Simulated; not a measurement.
# C₂H₇AlSSi: single points with varied inputs

Aim: run C₂H₇AlSSi under a spread of inputs, and see what each costs and gives.

Method: the settings change from run to run; program: unnamed code, Gaussian basis.

## 1. The molecule

The geometry comes from an earlier relaxation with PBE0-D4 in a triple-zeta def2 set; it is a stationary point, not always the lowest conformer.

SMILES `[SiH3]C[CH]1[AlH][S]1`, 12 atoms, charge 0, spin multiplicity 1.

Atoms are counted from 1 here; the program's logs count them from 0.

Bond lengths: Si1–C2 1.886 Å, Si1–H6 1.485 Å, Si1–H7 1.490 Å, Si1–H8 1.489 Å, C2–C3 1.515 Å, C2–H9 1.095 Å, C2–H10 1.097 Å, C3–Al4 1.923 Å, C3–S5 1.924 Å, C3–H11 1.090 Å, Al4–S5 2.116 Å, Al4–H12 1.570 Å. Angles: C2–Si1–H6 111.7°, C2–Si1–H7 110.1°, C2–Si1–H8 109.0°, H6–Si1–H7 108.5°, H6–Si1–H8 108.8°, H7–Si1–H8 108.6°, Si1–C2–C3 113.8°, Si1–C2–H9 108.6°, Si1–C2–H10 107.6°, C3–C2–H9 111.5°, C3–C2–H10 108.8°, H9–C2–H10 106.3°, C2–C3–Al4 126.3°, C2–C3–S5 114.3°, C2–C3–H11 111.8°, Al4–C3–S5 66.8°, Al4–C3–H11 118.5°, S5–C3–H11 107.9° and more.

## 2. BHLYP/aug-pcseg-2

This run has density fitting with cc-pVTZ-jkfit, high accuracy, the search for lower states set to off.

in.yaml reads:

```yaml
crystal:
  periodic: [false, false, false]
  atoms:
    - {symbol: Si, position_ang: [-1.039150, -0.844285, 1.390497]}
    - {symbol: C, position_ang: [0.518336, -0.275324, 0.491090]}
    - {symbol: C, position_ang: [0.289571, 0.074137, -0.965183]}
    - {symbol: Al, position_ang: [1.143286, 1.492924, -1.943515]}
    - {symbol: S, position_ang: [-0.851879, 1.597428, -1.245074]}
    - {symbol: H, position_ang: [-2.030605, 0.253278, 1.521657]}
    - {symbol: H, position_ang: [-0.693104, -1.334157, 2.754271]}
    - {symbol: H, position_ang: [-1.660192, -1.962096, 0.627225]}
    - {symbol: H, position_ang: [0.952946, 0.565869, 1.041834]}
    - {symbol: H, position_ang: [1.250310, -1.090964, 0.547909]}
    - {symbol: H, position_ang: [-0.128117, -0.764217, -1.522656]}
    - {symbol: H, position_ang: [2.325497, 2.232207, -2.664155]}
basis:
  gaussian: {orbitals: aug-pcseg-2, fitting: {mean_field: cc-pVTZ-jkfit}}
hamiltonian: {xc: {name: BHLYP}}
accuracy: high
scf: {lower_state_search: off}
output: {forces: true}
```

Command:

```
$ dft run in.yaml --threads 4 --pin off --events-out ev --progress --plain --max-ram 10444MiB
```

Standard output (excerpt; [...] marks lines left out):

```text
Functional definition: BHLYP
  name "BHLYP"
  cite "Becke, J. Chem. Phys. 98, 1372 (1993) doi:10.1063/1.464304"
  cite "Becke, Phys. Rev. A 38, 3098 (1988) doi:10.1103/PhysRevA.38.3098"
  cite "Lee, Yang & Parr, Phys. Rev. B 37, 785 (1988) doi:10.1103/PhysRevB.37.785"
[...]
731 factors; integrals over basis functions are off by at most 9.1e-1 eV
[...]
mean field -27498.18146097 eV, -1010.5395297539 hartree, gradient 5.9e-8 eV, S^2 0.000000; 0 other end points of the search recorded, 0 dependent functions left out
[...]
reference -27498.18150171 eV, -1010.5395312508 hartree; 31, 31 occupied and 372, 372 virtual orbitals, 731 factors
Total energy: -27498.18150171 eV, -1010.5395312508 hartree
Atom 0 at    -1.039150    -0.844285     1.390497 Å, force    -0.142367    -0.065605     0.115714 eV/Å
Atom 1 at     0.518336    -0.275324     0.491090 Å, force     0.178122    -0.051094     0.203036 eV/Å
Atom 2 at     0.289571     0.074137    -0.965183 Å, force     0.040912    -0.166666    -0.256466 eV/Å
Atom 3 at     1.143286     1.492924    -1.943515 Å, force    -0.027964     0.004118     0.011197 eV/Å
Atom 4 at    -0.851879     1.597428    -1.245074 Å, force     0.079069     0.084246    -0.097956 eV/Å
Atom 5 at    -2.030605     0.253278     1.521657 Å, force     0.175785    -0.205902    -0.012697 eV/Å
Atom 6 at    -0.693104    -1.334157     2.754271 Å, force    -0.054018     0.080011    -0.229741 eV/Å
Atom 7 at    -1.660192    -1.962096     0.627225 Å, force     0.104337     0.184884     0.133661 eV/Å
Atom 8 at     0.952946     0.565869     1.041834 Å, force    -0.114908    -0.251306    -0.166916 eV/Å
Atom 9 at     1.250310    -1.090964     0.547909 Å, force    -0.199115     0.241627    -0.016209 eV/Å
Atom 10 at    -0.128117    -0.764217    -1.522656 Å, force     0.143629     0.277146     0.201789 eV/Å
Atom 11 at     2.325497     2.232207    -2.664155 Å, force    -0.183482    -0.131458     0.114588 eV/Å
Dipole moment:     0.623078    -0.042509    -0.234762 e Å
Checks for a lower state left out: stability, starts, cluster_reference, orbital_swaps, neighbouring_geometries, increment
```

It took 5 s on 4 threads of Intel Xeon 6975P-C, shared host; peak memory 1 GiB.

Largest force 0.372 eV/Å, dipole 3.20 D.

## 3. SVWN5/def2-SVPD

This run has finite nuclei.

Changes to in.yaml since step 2:

```diff
@@ -16,6 +16,4 @@
 basis:
-  gaussian: {orbitals: aug-pcseg-2, fitting: {mean_field: cc-pVTZ-jkfit}}
-hamiltonian: {xc: {name: BHLYP}}
-accuracy: high
-scf: {lower_state_search: off}
+  gaussian: {orbitals: def2-SVPD, nuclear_model: gaussian}
+hamiltonian: {xc: {name: SVWN5}}
 output: {forces: true}
```

Same command.

Standard output (excerpt; [...] marks lines left out):

```text
Functional definition: SVWN5
  name "SVWN5"
  cite "Dirac, Proc. Camb. Phil. Soc. 26, 376 (1930) doi:10.1017/S0305004100016108"
  cite "Slater, Phys. Rev. 81, 385 (1951) doi:10.1103/PhysRev.81.385"
  cite "Vosko, Wilk & Nusair, Can. J. Phys. 58, 1200 (1980) doi:10.1139/p80-159"
[...]
1513 factors; their error is unknown
[...]
mean field -27370.50253902 eV, -1005.8474159159 hartree, gradient 2.4e-5 eV, S^2 0.000000; 0 other end points of the search recorded, 0 dependent functions left out
[...]
reference -27370.50259739 eV, -1005.8474180611 hartree; 31, 31 occupied and 140, 140 virtual orbitals, 1513 factors
Total energy: -27370.50259739 eV, -1005.8474180611 hartree
Atom 0 at    -1.039150    -0.844285     1.390497 Å, force     0.228235     0.083791    -0.123617 eV/Å
Atom 1 at     0.518336    -0.275324     0.491090 Å, force    -0.522996     0.061184    -0.538964 eV/Å
Atom 2 at     0.289571     0.074137    -0.965183 Å, force     0.169157     0.301648     0.605976 eV/Å
Atom 3 at     1.143286     1.492924    -1.943515 Å, force     0.269471    -0.053877    -0.074410 eV/Å
Atom 4 at    -0.851879     1.597428    -1.245074 Å, force    -0.309884     0.035969     0.143859 eV/Å
Atom 5 at    -2.030605     0.253278     1.521657 Å, force    -0.205741     0.254827     0.004339 eV/Å
Atom 6 at    -0.693104    -1.334157     2.754271 Å, force     0.068666    -0.094799     0.266034 eV/Å
Atom 7 at    -1.660192    -1.962096     0.627225 Å, force    -0.119950    -0.224455    -0.171670 eV/Å
Atom 8 at     0.952946     0.565869     1.041834 Å, force     0.212714     0.434619     0.268741 eV/Å
Atom 9 at     1.250310    -1.090964     0.547909 Å, force     0.349051    -0.400250     0.028173 eV/Å
Atom 10 at    -0.128117    -0.764217    -1.522656 Å, force    -0.223170    -0.494809    -0.341408 eV/Å
Atom 11 at     2.325497     2.232207    -2.664155 Å, force     0.084447     0.096153    -0.067052 eV/Å
Dipole moment:     0.546054    -0.052074    -0.188474 e Å
```

Wall time 0.8 s (4 threads of Intel Xeon 6975P-C, shared host).

Largest force 0.753 eV/Å, dipole 2.79 D.

## 4. PBE0-DH/def2-SVP

Changes to in.yaml since step 3:

```diff
@@ -16,4 +16,3 @@
 basis:
-  gaussian: {orbitals: def2-SVPD, nuclear_model: gaussian}
-hamiltonian: {xc: {name: SVWN5}}
-output: {forces: true}
+  gaussian: {orbitals: def2-SVP}
+hamiltonian: {xc: {name: PBE0-DH}}
```

The command is unchanged.

Standard output (excerpt; [...] marks lines left out):

```text
Functional definition: PBE0-DH
  name "PBE0-DH"
  cite "Brémond & Adamo, J. Chem. Phys. 135, 024106 (2011) doi:10.1063/1.3604569"
  cite "Perdew, Burke & Ernzerhof, Phys. Rev. Lett. 77, 3865 (1996) doi:10.1103/PhysRevLett.77.3865"
[...]
1138 factors; integrals over basis functions are off by at most 1.1e-3 eV
[...]
mean field -27470.70515508 eV, -1009.5297941366 hartree, gradient 1.3e-6 eV, S^2 0.000000; 0 other end points of the search recorded, 0 dependent functions left out
17 core orbitals not correlated: weight in the atoms' cores, before any rotation towards them, 1.000 or more for the frozen orbitals, at most 0.000 for the correlated occupied ones
reference -27470.70517759 eV, -1009.5297949638 hartree; 14, 14 occupied and 86, 86 virtual orbitals, 1138 factors
second order -19.66265750 eV of doubles, -0.00000000 eV of singles
Total energy: -27473.16300978 eV, -1009.6201186307 hartree
```

Wall time 1.1 s (4 threads of Intel Xeon 6975P-C, shared host).

## 5. r2SCAN50/STO-3G

Options: charge +1, multiplicity 2, atoms shaken by 0.08 Å, D3(BJ) with three-body dispersion.

in.yaml reads:

```yaml
crystal:
  periodic: [false, false, false]
  atoms:
    - {symbol: Si, position_ang: [-1.054996, -0.875231, 1.477653]}
    - {symbol: C, position_ang: [0.501080, -0.308422, 0.483276]}
    - {symbol: C, position_ang: [0.402068, -0.035085, -1.068420]}
    - {symbol: Al, position_ang: [1.122776, 1.507011, -1.919519]}
    - {symbol: S, position_ang: [-0.815461, 1.635182, -1.235659]}
    - {symbol: H, position_ang: [-2.052346, 0.329348, 1.624551]}
    - {symbol: H, position_ang: [-0.611530, -1.377779, 2.687255]}
    - {symbol: H, position_ang: [-1.697319, -1.951768, 0.535829]}
    - {symbol: H, position_ang: [0.847888, 0.545478, 0.946756]}
    - {symbol: H, position_ang: [1.349763, -1.116654, 0.470086]}
    - {symbol: H, position_ang: [-0.236182, -0.787943, -1.493778]}
    - {symbol: H, position_ang: [2.287125, 2.228292, -2.583131]}
basis:
  gaussian: {orbitals: STO-3G}
total_charge: 1
magnetization: {spin_polarized: true, initial_magnetization: 1}
hamiltonian: {xc: {name: r2SCAN50}, dispersion: d3bjatm}
```

Launched as before.

Standard output (excerpt; [...] marks lines left out):

```text
Functional definition: r2SCAN50
  name "r2SCAN50"
  cite "Bursch, Neugebauer, Ehlert & Grimme, J. Chem. Phys. 156, 134105 (2022) doi:10.1063/5.0086040"
  cite "Furness, Kaplan, Ning, Perdew & Sun, J. Phys. Chem. Lett. 11, 8208 (2020) doi:10.1021/acs.jpclett.0c02405"
  cite "Furness, Kaplan, Ning, Perdew & Sun, J. Phys. Chem. Lett. 11, 9248 (2020) doi:10.1021/acs.jpclett.0c03077"
  parent r2scan
[...]
528 factors; integrals over basis functions are off by at most 5.7e-5 eV
[...]
mean field -27172.61027862 eV, -998.5750094826 hartree, gradient 1.6e-5 eV, S^2 0.762537; 4 other end points of the search recorded, 0 dependent functions left out
reference -27172.61028326 eV, -998.5750096532 hartree; 31, 30 occupied and 13, 14 virtual orbitals, 528 factors
Total energy: -27172.73676229 eV, -998.5796576716 hartree
```

It took 1.4 s on 4 threads of Intel Xeon 6975P-C, shared host.

⟨S²⟩ 0.763.

## 6. CCSD/6-31G

Options: multiplicity 3, atoms shaken by 0.08 Å, 1 DIIS vectors, the search for lower states set to off.

in.yaml reads:

```yaml
crystal:
  periodic: [false, false, false]
  atoms:
    - {symbol: Si, position_ang: [-1.013699, -0.905732, 1.428380]}
    - {symbol: C, position_ang: [0.491564, -0.260003, 0.468111]}
    - {symbol: C, position_ang: [0.305843, 0.150395, -0.999856]}
    - {symbol: Al, position_ang: [1.058410, 1.494605, -1.925390]}
    - {symbol: S, position_ang: [-0.925480, 1.657605, -1.189047]}
    - {symbol: H, position_ang: [-1.990869, 0.442327, 1.634932]}
    - {symbol: H, position_ang: [-0.690873, -1.397572, 2.565816]}
    - {symbol: H, position_ang: [-1.667237, -1.914208, 0.725483]}
    - {symbol: H, position_ang: [0.922465, 0.476234, 1.043621]}
    - {symbol: H, position_ang: [1.341306, -1.178732, 0.535750]}
    - {symbol: H, position_ang: [-0.093228, -0.765552, -1.466097]}
    - {symbol: H, position_ang: [2.399627, 2.041865, -2.515758]}
basis:
  gaussian: {orbitals: 6-31G}
magnetization: {spin_polarized: true, initial_magnetization: 2}
hamiltonian: {xc: {name: HF}}
correlation: {method: ccsd, diis_vectors: 1}
scf: {lower_state_search: off}
```

The command is unchanged.

Standard output (excerpt; [...] marks lines left out):

```text
Functional definition: HF
  name "HF"
  cite "Fock, Z. Phys. 61, 126 (1930) doi:10.1007/BF01340294"
  parent pbe
[...]
896 factors; integrals over basis functions are off by at most 1.9e-4 eV
[...]
mean field -27423.23580884 eV, -1007.7853278379 hartree, gradient 2.3e-6 eV, S^2 2.046903; 0 other end points of the search recorded, 0 dependent functions left out
17 core orbitals not correlated: weight in the atoms' cores, before any rotation towards them, 1.000 or more for the frozen orbitals, at most 0.000 for the correlated occupied ones
reference -27423.23580884 eV, -1007.7853278379 hartree; 15, 13 occupied and 39, 41 virtual orbitals, 896 factors
second order -8.53828468 eV of doubles, -0.00000000 eV of singles
cycle   1  -9.44479637 eV  change   -9.1e-1 eV  update   1.1e-1
[...]
cycle 217  -10.19810745 eV  change   -5.5e-7 eV  update   4.6e-6
Total energy: -27433.43391628 eV, -1008.1601013740 hartree
Checks for a lower state left out: stability, starts, cluster_reference, orbital_swaps, neighbouring_geometries, increment
```

Run time: 14 s. Hardware: 4 threads of Intel Xeon 6975P-C, shared host.


[end of part 1 of 2]
